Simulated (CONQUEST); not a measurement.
# TiTeS under changes of volume

One of the cells (24.461 Å³/atom); the others are scaled copies at fixed shape and fractional positions:

```
CELL_PARAMETERS angstrom
3.60350 0.00000 0.00000
0.00000 6.24145 0.00000
0.00000 0.00000 6.52559
ATOMIC_POSITIONS crystal
Te 0.00000 0.00000 0.25299
Te 0.50000 0.50000 0.25299
Ti 0.00000 0.66667 0.96673
Ti 0.50000 0.16667 0.96673
S 0.00000 0.33333 0.78028
S 0.50000 0.83333 0.78028
```

The cell comes from a database or a generator and needn't be the stable form of this composition.

* Program: CONQUEST 1.3
* Functional: PBEsol
* Potentials or basis: PseudoDojo NC PBEsol, DZP, grid of 40 × 72 × 72 points
* k mesh: 7 × 5 × 4
* Occupations: fermi-dirac, width 0.05 eV
* Spin: no spin polarisation

| volume (Å³/atom) | energy over the lowest point (meV/atom) | pressure (GPa) | largest force (eV/Å) |
| --- | --- | --- | --- |
| 22.994 | 10.04 | 3.5 | 0.880 |
| 23.483 | 2.23 | 1.6 | 0.632 |
| 23.972 | 0.00 | -0.1 | 0.406 |
| 24.461 | ? | ? | ? |
| 24.950 | 9.82 | -3.0 | 0.187 |
| 25.440 | 20.93 | -4.2 | 0.367 |
| 25.929 | 35.69 | -5.4 | 0.532 |

What does the run at 24.461 Å³/atom give?

Energy over the lowest point 2.68 meV/atom; pressure -1.6 GPa; largest force 0.193 eV/Å.

Worked out: A Birch-Murnaghan fit of order 3 (a polynomial in V^(-2/3)) to the other rows has its minimum at 23.94 Å³/atom with B0 = V·E''(V) = 80 GPa and B' = 4.3 at fixed shape and positions, which overstates the stiffness. It gives 2.67 meV/atom at 24.461 Å³/atom, against the run's 2.68, and -dE/dV = -1.6 GPa, against -1.6.

Energies are extrapolated to zero smearing.

Caveats: this functional lacks dispersion, which binds the layers, so the pressure and a relaxed spacing across them are unreliable; the basis of atomic orbitals isn't converged, which shifts pressures, moduli and gaps.

Time and hardware: 7 timed runs behind this (PBEsol equation of state) took 2.4 to 2.7 min of wall time each (median 2.5 min), on one thread of AMD EPYC 7R43 (Zen 3). Launch command: `OMP_NUM_THREADS=1 Conquest`. The hosts were shared with other jobs.
